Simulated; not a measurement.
# CH₄ClFGeS: one molecule under many settings, part 2 of 2

Gaussian basis; the settings change from run to run. The steps go on from the part before.

### Step 9. HSE06/ANO-RCC-VTZP

This run has atoms shaken by 0.03 Å, density fitting with def2-universal-jkfit, a point charge of -1.00 e beside it, D3(BJ) with three-body dispersion.

Contents of in.yaml:

```yaml
crystal:
  periodic: [false, false, false]
  atoms:
    - {symbol: C, position_ang: [0.369476, 1.006072, 1.178172]}
    - {symbol: S, position_ang: [0.809595, -0.725671, 0.829640]}
    - {symbol: Ge, position_ang: [-0.048105, -0.921051, -1.107333]}
    - {symbol: F, position_ang: [0.171955, -2.554107, -1.585946]}
    - {symbol: Cl, position_ang: [-2.228074, -0.576933, -1.090703]}
    - {symbol: H, position_ang: [-0.786825, 1.064654, 1.221368]}
    - {symbol: H, position_ang: [0.734032, 1.596366, 0.561602]}
    - {symbol: H, position_ang: [0.728150, 1.152550, 2.217666]}
    - {symbol: H, position_ang: [0.473554, -0.043664, -2.287588]}
basis:
  gaussian: {orbitals: ANO-RCC-VTZP, fitting: {mean_field: def2-universal-jkfit}, point_charges: [{charge: -1.00, position_ang: [3.693, -0.635, -0.955]}]}
hamiltonian: {xc: {name: HSE06}, dispersion: d3bjatm}
```

On the command line:

```console
$ dft run in.yaml --threads 4 --pin off --events-out ev --progress --plain --max-ram 10444MiB
```

The log of the run:

```text
Functional definition: HSE06
  name "HSE06"
  cite "Heyd, Scuseria & Ernzerhof, J. Chem. Phys. 118, 8207 (2003) doi:10.1063/1.1564060"
  cite "Krukau, Vydrov, Izmaylov & Scuseria, J. Chem. Phys. 125, 224106 (2006) doi:10.1063/1.2404663"
  cite "Heyd & Scuseria, J. Chem. Phys. 120, 7274 (2004) doi:10.1063/1.1668634"
  cite "Ernzerhof & Perdew, J. Chem. Phys. 109, 3313 (1998) doi:10.1063/1.476928"
  cite "Perdew, Burke & Ernzerhof, Phys. Rev. Lett. 77, 3865 (1996) doi:10.1103/PhysRevLett.77.3865"
  parent pbe
  parameter a = 0.25
  parameter omega = 0.11/bohr
  # The whole range is PBE's own exchange, as in plane waves. The composition of these papers is wPBEh.
  exchange = pbe_x - a*pbe_x_sr(omega) + a*exact_x_sr(omega)
  correlation = pbe_c
746 factors; integrals over basis functions are off by at most 5.6e-1 eV
746 factors; integrals over basis functions are off by at most 3.7e-7 eV
mean field evaluation 1: about -84339.0246 eV, gradient 6.0e1 eV
mean field evaluation 2: about -84330.2783 eV, gradient 9.1e1 eV
mean field evaluation 4: about -84345.9879 eV, gradient 5.2e0 eV
mean field evaluation 8: about -84346.0385 eV, gradient 8.5e-2 eV
mean field evaluation 16: about -84346.0385 eV, gradient 3.2e-5 eV
mean field -84346.03853524 eV, -3099.6597443718 hartree, gradient 3.2e-5 eV, S^2 0.000000; 0 other end points of the search recorded, 0 dependent functions left out
reference -84346.03861242 eV, -3099.6597472079 hartree; 42, 42 occupied and 185, 185 virtual orbitals, 746 factors
Total energy: -84346.22171136 eV, -3099.6664759699 hartree
Relativity: scalar
```

Run time: 5.5 s. Hardware: 4 threads of Arm Neoverse V2, shared host; peak memory 0.89 GiB.

### Step 10. PBEsol/def2-mTZVPP

Set apart from the defaults: atoms shaken by 0.08 Å.

Contents of in.yaml:

```yaml
crystal:
  periodic: [false, false, false]
  atoms:
    - {symbol: C, position_ang: [0.223922, 1.051873, 1.281903]}
    - {symbol: S, position_ang: [0.827205, -0.805909, 0.962035]}
    - {symbol: Ge, position_ang: [-0.100597, -0.904488, -1.180959]}
    - {symbol: F, position_ang: [0.226900, -2.572314, -1.582035]}
    - {symbol: Cl, position_ang: [-2.231182, -0.559423, -0.943332]}
    - {symbol: H, position_ang: [-0.803442, 1.020433, 1.236876]}
    - {symbol: H, position_ang: [0.776784, 1.677284, 0.412427]}
    - {symbol: H, position_ang: [0.813008, 1.317578, 2.221216]}
    - {symbol: H, position_ang: [0.366965, -0.034658, -2.216681]}
basis:
  gaussian: {orbitals: def2-mTZVPP}
hamiltonian: {xc: {name: PBEsol}}
output: {forces: true}
```

The command is unchanged.

The log of the run:

```text
Functional definition: PBEsol
  name "PBEsol"
  cite "Perdew et al., Phys. Rev. Lett. 100, 136406 (2008) doi:10.1103/PhysRevLett.100.136406"
  cite "Perdew, Burke & Ernzerhof, Phys. Rev. Lett. 77, 3865 (1996) doi:10.1103/PhysRevLett.77.3865"
  parent pbesol
  exchange = pbesol_x
  correlation = pbesol_c
1421 factors; their error is unknown
mean field evaluation 1: about -83580.4785 eV, gradient 6.3e1 eV
mean field evaluation 2: about -83558.6571 eV, gradient 1.3e2 eV
mean field evaluation 4: about -83587.5360 eV, gradient 8.9e0 eV
mean field evaluation 8: about -83587.7068 eV, gradient 8.5e-2 eV
mean field evaluation 16: about -83587.6748 eV, gradient 1.5e-4 eV
mean field -83587.67480228 eV, -3071.7903912228 hartree, gradient 5.3e-5 eV, S^2 0.000000; 0 other end points of the search recorded, 0 dependent functions left out
the calculation of the forces begins
reference -83587.67483835 eV, -3071.7903925485 hartree; 42, 42 occupied and 111, 111 virtual orbitals, 1421 factors
Total energy: -83587.67483835 eV, -3071.7903925485 hartree
Atom 0 at     0.223922     1.051873     1.281903 Å, force     5.937969    -0.314219    -1.476731 eV/Å
Atom 1 at     0.827205    -0.805909     0.962035 Å, force    -1.041029     1.413803    -1.280934 eV/Å
Atom 2 at    -0.100597    -0.904488    -1.180959 Å, force    -0.234196    -1.498852     3.500045 eV/Å
Atom 3 at     0.226900    -2.572314    -1.582035 Å, force    -0.170991     0.085448    -0.236946 eV/Å
Atom 4 at    -2.231182    -0.559423    -0.943332 Å, force     0.175485    -0.089022    -0.168882 eV/Å
Atom 5 at    -0.803442     1.020433     1.236876 Å, force    -2.641765     0.367057     0.288004 eV/Å
Atom 6 at     0.776784     1.677284     0.412427 Å, force    -1.539452    -1.085577     1.729083 eV/Å
Atom 7 at     0.813008     1.317578     2.221216 Å, force    -1.274676    -0.196098    -0.714600 eV/Å
Atom 8 at     0.366965    -0.034658    -2.216681 Å, force     0.788656     1.317460    -1.639039 eV/Å
Dipole moment:     0.157442     0.660950    -0.023011 e Å
```

Run time: 1.2 s. Hardware: 4 threads of Arm Neoverse V2, shared host; peak memory 0.46 GiB.

Largest force 6.127 eV/Å, dipole 3.27 D.

### Step 11. All runs side by side

```tsv
level	charge	multiplicity	geometry	functions	energy (eV)	time
B3LYP/6-31G*	0	1	relaxed	111	-83691.757	5 s
B2GP-PLYP/STO-3G	0	1	relaxed	50	-82708.464	0.7 s
PBE/x2c-TZVPPall	0	1	relaxed	250	-84343.477	13 s
SVWN5/pcseg-2	1	2	relaxed, point charge	227	-83500.835	15 s
PBE0/def2-mTZVP	1	2	scaled	130	-83669.001	2.9 s
PBE/def2-mTZVP	0	1	shaken	130	-83675.088	1.1 s
r2SCAN0/def2-SVP	0	1	relaxed	116	-83676.280	3.1 s
HSE06/ANO-RCC-VTZP	0	1	shaken, point charge	227	-84346.222	5.5 s
PBEsol/def2-mTZVPP	0	1	shaken	153	-83587.675	1.2 s
```

### Step 12. Summary of results

The summary covers parts 1 to 2.

| quantity | value |
| --- | --- |
| runs | 9 |
| quickest | B2GP-PLYP/STO-3G, 0.7 s |
| slowest | SVWN5/pcseg-2, 15 s |
| spread of total energies, same state and geometry | 1635.0 eV |
| dipole, same state and geometry | 3.14 to 3.36 D |

What this shows: SVWN5/pcseg-2 took 21 times as long as B2GP-PLYP/STO-3G. The jobs differ in tasks and options as well as level. The totals spread over 1635 eV; they can't be compared across methods or bases. Some of these runs are scalar-relativistic and others not, which shifts the totals of all-electron atoms past neon by several eV an atom and more; core potentials, where a basis has them, take the core out of the total altogether. At the PBE0-D4/def2-TZVP geometry and in the same state, the sound runs without point charges leave forces up to 0.77 eV/Å (PBE/x2c-TZVPPall), against 6.1 eV/Å where the atoms were moved. At that geometry and state the dipole changes by 7 % between the lowest and highest value.
